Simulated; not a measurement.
**NiF (doublet): PBE, r2SCAN, PBE0, B3LYP, wB97M-V, B2PLYP, RPA-PBE over vertical spin and charge gaps, def2-TZVPP**

Aim: run NiF (doublet) with these functionals over vertical spin and charge gaps, and hold them against the top wave-function level at the same points.

Program: an electronic-structure code, Gaussian basis. Level of theory: def2-TZVPP, all electrons in the functionals, frozen cores in the correlation of double hybrids and RPA. These are calculated values, not measurements.

Plan: PBE, r2SCAN, PBE0, B3LYP, wB97M-V, B2PLYP, RPA-PBE, at charge 0, doublet; charge 0, quartet; charge 1, singlet; charge 1, triplet.

8 further runs of the same task are left out: 3 for a known fault of the program, 5 set aside as unsound or not needed.

### Step 1. The system

The geometry is a PBE0/def2-TZVP stationary point (not a proven minimum).

2 atoms, charge 0, spin multiplicity 2.

Atoms are counted from 1 here; the program's logs count them from 0.

Bond lengths: Ni1–F2 1.769 Å.

No dispersion term is added; wB97M-V holds VV10 nonlocal correlation. B3LYP takes the VWN-RPA correlation.

The geometry shown and the zero of energy belong to the point charge 0, doublet. The yardstick, UCCSD(T), and other wave-function levels (R restricted, U unrestricted, valence and pair active spaces) come from earlier runs.

### Step 2. PBE, charge 0, doublet

in.yaml

```yaml
crystal:
  periodic: [false, false, false]
  atoms:
    - {symbol: Ni, position_ang: [0.000000, 0.000000, 0.000000]}
    - {symbol: F, position_ang: [0.000000, 0.000000, 1.768800]}
basis:
  gaussian: {orbitals: def2-TZVPP}
magnetization: {spin_polarized: true, initial_magnetization: 1}
hamiltonian: {xc: {name: PBE}}
output: {orbitals: {seedname: orbitals}}
```

Launch:

```bash
> dft run in.yaml --threads 2 --pin off --events-out ev --progress --plain --max-ram 24576MiB --backend cuda --devices 0, --max-vram 18GiB
```

Log (excerpt; [...] marks lines left out):

```text
Functional definition: PBE
  name "PBE"
  cite "Perdew, Burke & Ernzerhof, Phys. Rev. Lett. 77, 3865 (1996) doi:10.1103/PhysRevLett.77.3865"
  parent pbe
[...]
639 factors; their error is unknown
[...]
mean field -43752.64559632 eV, -1607.8800690565 hartree, gradient 5.2e-6 eV, S^2 0.822293; 11 other end points of the search recorded, 0 dependent functions left out
reference -43752.64563447 eV, -1607.8800704584 hartree; 19, 18 occupied and 76, 77 virtual orbitals, 639 factors
Total energy: -43752.64563447 eV, -1607.8800704584 hartree
```

Wall time 13 s (1 × H100 (card shared with other runs) with 2 threads of AMD EPYC 7R13, shared host); peak host memory 0.78 GiB.

From the report: ⟨S²⟩ of the determinant 0.822 (pure doublet: 0.75).

### Step 3. PBE, charge 0, quartet

Edit in.yaml of step 2 so:

```diff
@@ -7,3 +7,3 @@
   gaussian: {orbitals: def2-TZVPP}
-magnetization: {spin_polarized: true, initial_magnetization: 1}
+magnetization: {spin_polarized: true, initial_magnetization: 3}
 hamiltonian: {xc: {name: PBE}}
```

Same command.

Log (excerpt; [...] marks lines left out):

```text
Functional definition: PBE
  name "PBE"
  cite "Perdew, Burke & Ernzerhof, Phys. Rev. Lett. 77, 3865 (1996) doi:10.1103/PhysRevLett.77.3865"
  parent pbe
[...]
639 factors; their error is unknown
[...]
mean field -43751.59501789 eV, -1607.8414610112 hartree, gradient 6.7e-6 eV, S^2 3.751542; 11 other end points of the search recorded, 0 dependent functions left out
reference -43751.59506018 eV, -1607.8414625653 hartree; 20, 17 occupied and 75, 78 virtual orbitals, 639 factors
Total energy: -43751.59506018 eV, -1607.8414625653 hartree
```

Run time: 13 s. Hardware: 1 × H100 (card shared with other runs) with 2 threads of AMD EPYC 7R13, shared host; peak host memory 0.77 GiB.

From the report: ⟨S²⟩ of the determinant 3.752 (pure quartet: 3.75).

From charge 0, doublet: +1.051 eV.

### Step 4. PBE, charge 1, singlet

Edit in.yaml of step 3 so:

```diff
@@ -7,3 +7,4 @@
   gaussian: {orbitals: def2-TZVPP}
-magnetization: {spin_polarized: true, initial_magnetization: 3}
+total_charge: 1
+magnetization: {spin_polarized: true, initial_magnetization: 0}
 hamiltonian: {xc: {name: PBE}}
```

Launch:

```bash
> dft run in.yaml --threads 1 --pin off --events-out ev --progress --plain --max-ram 4096MiB --backend cpu
```

Log (excerpt; [...] marks lines left out):

```text
Functional definition: PBE
  name "PBE"
  cite "Perdew, Burke & Ernzerhof, Phys. Rev. Lett. 77, 3865 (1996) doi:10.1103/PhysRevLett.77.3865"
  parent pbe
[...]
639 factors; their error is unknown
[...]
mean field -43742.81024888 eV, -1607.5186267045 hartree, gradient 9.7e-6 eV, S^2 1.000780; 39 other end points of the search recorded, 0 dependent functions left out
reference -43742.81027578 eV, -1607.5186276932 hartree; 18, 18 occupied and 77, 77 virtual orbitals, 639 factors
Total energy: -43742.81027578 eV, -1607.5186276932 hartree
```

Wall time 50 s (1 thread of AMD EPYC 7R13, shared host).

From the report: ⟨S²⟩ of the determinant 1.001 (pure singlet: 0.00). The determinant is far from a pure spin state, so its energy mixes those of several spin states (harmless only where they are near-degenerate, as at dissociation).

From charge 0, doublet: +9.835 eV.

### Step 5. PBE, charge 1, triplet

Edit in.yaml of step 4 so:

```diff
@@ -8,3 +8,3 @@
 total_charge: 1
-magnetization: {spin_polarized: true, initial_magnetization: 0}
+magnetization: {spin_polarized: true, initial_magnetization: 2}
 hamiltonian: {xc: {name: PBE}}
```

Launch:

```bash
> dft run in.yaml --threads 2 --pin off --events-out ev --progress --plain --max-ram 24576MiB --backend cuda --devices 0, --max-vram 18GiB
```

Log (excerpt; [...] marks lines left out):

```text
Functional definition: PBE
  name "PBE"
  cite "Perdew, Burke & Ernzerhof, Phys. Rev. Lett. 77, 3865 (1996) doi:10.1103/PhysRevLett.77.3865"
  parent pbe
[...]
639 factors; their error is unknown
[...]
mean field -43743.22633360 eV, -1607.5339175362 hartree, gradient 2.7e-6 eV, S^2 2.002300; 14 other end points of the search recorded, 0 dependent functions left out
reference -43743.22636072 eV, -1607.5339185328 hartree; 19, 17 occupied and 76, 78 virtual orbitals, 639 factors
Total energy: -43743.22636072 eV, -1607.5339185328 hartree
```

Run time: 3.8 s. Hardware: 1 × H100 (card shared with other runs) with 2 threads of AMD EPYC 7R13, shared host; peak host memory 0.77 GiB.

From the report: ⟨S²⟩ of the determinant 2.002 (pure triplet: 2.00).

From charge 0, doublet: +9.419 eV.

### Step 6. r2SCAN, charge 0, doublet

in.yaml

```yaml
crystal:
  periodic: [false, false, false]
  atoms:
    - {symbol: Ni, position_ang: [0.000000, 0.000000, 0.000000]}
    - {symbol: F, position_ang: [0.000000, 0.000000, 1.768800]}
basis:
  gaussian: {orbitals: def2-TZVPP}
magnetization: {spin_polarized: true, initial_magnetization: 1}
hamiltonian: {xc: {name: r2SCAN}}
```

Launched as before.

Log (excerpt; [...] marks lines left out):

```text
Functional definition: r2SCAN
  name "r2SCAN"
  cite "Furness, Kaplan, Ning, Perdew & Sun, J. Phys. Chem. Lett. 11, 8208 (2020) doi:10.1021/acs.jpclett.0c02405"
  cite "Furness, Kaplan, Ning, Perdew & Sun, J. Phys. Chem. Lett. 11, 9248 (2020) doi:10.1021/acs.jpclett.0c03077"
  parent r2scan
[...]
639 factors; their error is unknown
[...]
mean field -43759.94216539 eV, -1608.1482130239 hartree, gradient 6.8e-7 eV, S^2 0.983340; 11 other end points of the search recorded, 0 dependent functions left out
reference -43759.94218223 eV, -1608.1482136427 hartree; 19, 18 occupied and 76, 77 virtual orbitals, 639 factors
Total energy: -43759.94218223 eV, -1608.1482136427 hartree
```

Wall time 4.9 s (1 × H100 (card shared with other runs) with 2 threads of AMD EPYC 7R13, shared host); peak host memory 0.79 GiB.

From the report: ⟨S²⟩ of the determinant 0.983 (pure doublet: 0.75).

### Step 7. r2SCAN, charge 0, quartet

Edit in.yaml of step 6 so:

```diff
@@ -7,3 +7,3 @@
   gaussian: {orbitals: def2-TZVPP}
-magnetization: {spin_polarized: true, initial_magnetization: 1}
+magnetization: {spin_polarized: true, initial_magnetization: 3}
 hamiltonian: {xc: {name: r2SCAN}}
```

The command is unchanged.

Log (excerpt; [...] marks lines left out):

```text
Functional definition: r2SCAN
  name "r2SCAN"
  cite "Furness, Kaplan, Ning, Perdew & Sun, J. Phys. Chem. Lett. 11, 8208 (2020) doi:10.1021/acs.jpclett.0c02405"
  cite "Furness, Kaplan, Ning, Perdew & Sun, J. Phys. Chem. Lett. 11, 9248 (2020) doi:10.1021/acs.jpclett.0c03077"
  parent r2scan
[...]
639 factors; their error is unknown
[...]
mean field -43759.43150276 eV, -1608.1294465186 hartree, gradient 4.3e-6 eV, S^2 3.753555; 2 other end points of the search recorded, 0 dependent functions left out
reference -43759.43152042 eV, -1608.1294471673 hartree; 20, 17 occupied and 75, 78 virtual orbitals, 639 factors
Total energy: -43759.43152042 eV, -1608.1294471673 hartree
```

Run time: 14 s. Hardware: 1 × H100 (card shared with other runs) with 2 threads of AMD EPYC 7R13, shared host; peak host memory 0.8 GiB.

From the report: ⟨S²⟩ of the determinant 3.754 (pure quartet: 3.75).

From charge 0, doublet: +0.511 eV.

### Step 8. r2SCAN, charge 1, singlet

Edit in.yaml of step 7 so:

```diff
@@ -7,3 +7,4 @@
   gaussian: {orbitals: def2-TZVPP}
-magnetization: {spin_polarized: true, initial_magnetization: 3}
+total_charge: 1
+magnetization: {spin_polarized: true, initial_magnetization: 0}
 hamiltonian: {xc: {name: r2SCAN}}
```

Launch:

```bash
> dft run in.yaml --threads 1 --pin off --events-out ev --progress --plain --max-ram 4096MiB --backend cpu
```

Log (excerpt; [...] marks lines left out):

```text
Functional definition: r2SCAN
  name "r2SCAN"
  cite "Furness, Kaplan, Ning, Perdew & Sun, J. Phys. Chem. Lett. 11, 8208 (2020) doi:10.1021/acs.jpclett.0c02405"
  cite "Furness, Kaplan, Ning, Perdew & Sun, J. Phys. Chem. Lett. 11, 9248 (2020) doi:10.1021/acs.jpclett.0c03077"
  parent r2scan
[...]
639 factors; their error is unknown
[...]
mean field -43750.20938978 eV, -1607.7905401174 hartree, gradient 3.0e-6 eV, S^2 0.990485; 27 other end points of the search recorded, 0 dependent functions left out
reference -43750.20940005 eV, -1607.7905404950 hartree; 18, 18 occupied and 77, 77 virtual orbitals, 639 factors
Total energy: -43750.20940005 eV, -1607.7905404950 hartree
```

Wall time 89 s (1 thread of AMD EPYC 7R13, shared host); peak memory 0.25 GiB.

From the report: ⟨S²⟩ of the determinant 0.990 (pure singlet: 0.00). The determinant is far from a pure spin state, so its energy mixes those of several spin states (harmless only where they are near-degenerate, as at dissociation).

From charge 0, doublet: +9.733 eV.

### Step 9. r2SCAN, charge 1, triplet

Edit in.yaml of step 8 so:

```diff
@@ -8,3 +8,4 @@
 total_charge: 1
-magnetization: {spin_polarized: true, initial_magnetization: 0}
+magnetization: {spin_polarized: true, initial_magnetization: 2}
 hamiltonian: {xc: {name: r2SCAN}}
+output: {forces: true}
```

Launch:

```bash
> dft run in.yaml --threads 2 --pin off --events-out ev --progress --plain --max-ram 24576MiB --backend cuda --devices 0, --max-vram 18GiB
```

Log (excerpt; [...] marks lines left out):

```text
Functional definition: r2SCAN
  name "r2SCAN"
  cite "Furness, Kaplan, Ning, Perdew & Sun, J. Phys. Chem. Lett. 11, 8208 (2020) doi:10.1021/acs.jpclett.0c02405"
  cite "Furness, Kaplan, Ning, Perdew & Sun, J. Phys. Chem. Lett. 11, 9248 (2020) doi:10.1021/acs.jpclett.0c03077"
  parent r2scan
[...]
639 factors; their error is unknown
[...]
mean field -43750.76622075 eV, -1607.8110032782 hartree, gradient 5.3e-6 eV, S^2 2.004057; 14 other end points of the search recorded, 0 dependent functions left out
[...]
reference -43750.76623069 eV, -1607.8110036435 hartree; 19, 17 occupied and 76, 78 virtual orbitals, 639 factors
Total energy: -43750.76623069 eV, -1607.8110036435 hartree
Atom 0 at     0.000000     0.000000     0.000000 Å, force    -0.000000    -0.000000     1.812904 eV/Å
Atom 1 at     0.000000     0.000000     1.768800 Å, force     0.000000     0.000000    -1.812904 eV/Å
Dipole moment:    -0.000000    -0.000000    -1.065640 e Å
```

Wall time 8.5 s (1 × H100 (card shared with other runs) with 2 threads of AMD EPYC 7R13, shared host); peak host memory 0.8 GiB.

From the report: ⟨S²⟩ of the determinant 2.004 (pure triplet: 2.00).

From charge 0, doublet: +9.176 eV.

### Step 10. PBE0, charge 0, doublet

in.yaml

```yaml
crystal:
  periodic: [false, false, false]
  atoms:
    - {symbol: Ni, position_ang: [0.000000, 0.000000, 0.000000]}
    - {symbol: F, position_ang: [0.000000, 0.000000, 1.768800]}
basis:
  gaussian: {orbitals: def2-TZVPP}
magnetization: {spin_polarized: true, initial_magnetization: 1}
hamiltonian: {xc: {name: PBE0}}
output: {orbitals: {seedname: orbitals}}
```

Launched as before.

Log (excerpt; [...] marks lines left out):

```text
Functional definition: PBE0
  name "PBE0"
  cite "Adamo & Barone, J. Chem. Phys. 110, 6158 (1999) doi:10.1063/1.478522"
  cite "Perdew, Burke & Ernzerhof, Phys. Rev. Lett. 77, 3865 (1996) doi:10.1103/PhysRevLett.77.3865"
  parent pbe
[...]
716 factors; their error is unknown
[...]
mean field -43752.38229013 eV, -1607.8703927325 hartree, gradient 7.4e-6 eV, S^2 0.753449; 2 other end points of the search recorded, 0 dependent functions left out
reference -43752.38231188 eV, -1607.8703935316 hartree; 19, 18 occupied and 76, 77 virtual orbitals, 716 factors
Total energy: -43752.38231188 eV, -1607.8703935316 hartree
```

Wall time 2.4 s (1 × H100 (card shared with other runs) with 2 threads of AMD EPYC 7R13, shared host); peak host memory 0.78 GiB.

From the report: ⟨S²⟩ of the determinant 0.753 (pure doublet: 0.75).

### Step 11. PBE0, charge 0, quartet

Edit in.yaml of step 10 so:

```diff
@@ -7,3 +7,3 @@
   gaussian: {orbitals: def2-TZVPP}
-magnetization: {spin_polarized: true, initial_magnetization: 1}
+magnetization: {spin_polarized: true, initial_magnetization: 3}
 hamiltonian: {xc: {name: PBE0}}
```

Same command.

Log (excerpt; [...] marks lines left out):

```text
Functional definition: PBE0
  name "PBE0"
  cite "Adamo & Barone, J. Chem. Phys. 110, 6158 (1999) doi:10.1063/1.478522"
  cite "Perdew, Burke & Ernzerhof, Phys. Rev. Lett. 77, 3865 (1996) doi:10.1103/PhysRevLett.77.3865"
  parent pbe
[...]
716 factors; their error is unknown
[...]
mean field -43751.71791301 eV, -1607.8459773234 hartree, gradient 8.9e-6 eV, S^2 3.752564; 4 other end points of the search recorded, 0 dependent functions left out
reference -43751.71794519 eV, -1607.8459785062 hartree; 20, 17 occupied and 75, 78 virtual orbitals, 716 factors
Total energy: -43751.71794519 eV, -1607.8459785062 hartree
```

Run time: 11 s. Hardware: 1 × H100 (card shared with other runs) with 2 threads of AMD EPYC 7R13, shared host; peak host memory 0.79 GiB.

From the report: ⟨S²⟩ of the determinant 3.753 (pure quartet: 3.75).

From charge 0, doublet: +0.664 eV.

Orbitals, density, ELF and potential are computed afterwards from the orbital file.

Frontier orbitals at PBE0/def2-TZVPP (alpha spin), with the share of their density that lies nearest to each atom:

```tsv
orbital	energy (eV)	lies on
HOMO-1	-10.10	F2 82 %; Ni1 18 %
HOMO	-6.23	Ni1 90 %; F2 10 %
LUMO	-0.27	Ni1 89 %; F2 11 %
```

ELF in a plane through or near 2 of the atoms.

Ten even steps from '0' (0.00) to '9' (0.85):
```
0000000000000000000000000000
0000012221100000000000000000
0001344431100000000000000000
0014665431100000000000000000
0136766431100000111100000000
0468766421000001344320000000
1689876420000114677641100000
3899865333222126999863200000
5999853268785238999974200000
5999742266356239535984310000
5999742266346239425984310000
5999853268885238999974200000
3899865333332126999863200000
2689876421000114677641100000
0468766421000001344320000000
0136766431100000111100000000
0014665431100000000000000000
0001344431100000000000000000
0000011221100000000000000000
0000000000000000000000000000
```
The map spans 7.0 Å across and 5.2 Å up, centred on the molecule. Atoms in the plane (x, y in Å): Ni1 (-0.9, 0.0), F2 (0.9, 0.0).

log10 of the density (e/Å³) in the same plane.

Ten even steps from '0' (-4.0) to '9' (2.0):
```
0001111122111111000000000000
0111222222222211111100000000
1112222333332222222211000000
1222333333333333333221100000
1222333444443333333332210000
2223344444444444444433221000
2233444555555555555543321000
2333445566766556666654432000
2334455678887667787764432100
2334455689998667888765432100
2334455689998667888765432100
2334455678887667787764432100
2333445567776556666654432000
2233444555555555555543321000
2223344444444444444433221000
1222333444443333333332210000
1222333333333333333322100000
1112222333332222222211000000
0111222222222211111100000000
0001111111111111000000000000
```
The map spans 7.0 Å across and 5.2 Å up, centred on the molecule. Atoms in the plane (x, y in Å): Ni1 (-0.9, 0.0), F2 (0.9, 0.0).

On the surface of density 0.002 e/bohr³ the electrostatic potential runs from -1.62 V near F2 to 2.08 V near Ni1.

The spin density lies nearest to Ni1 93 %; F2 7 %.

[end of part 1 of 3]
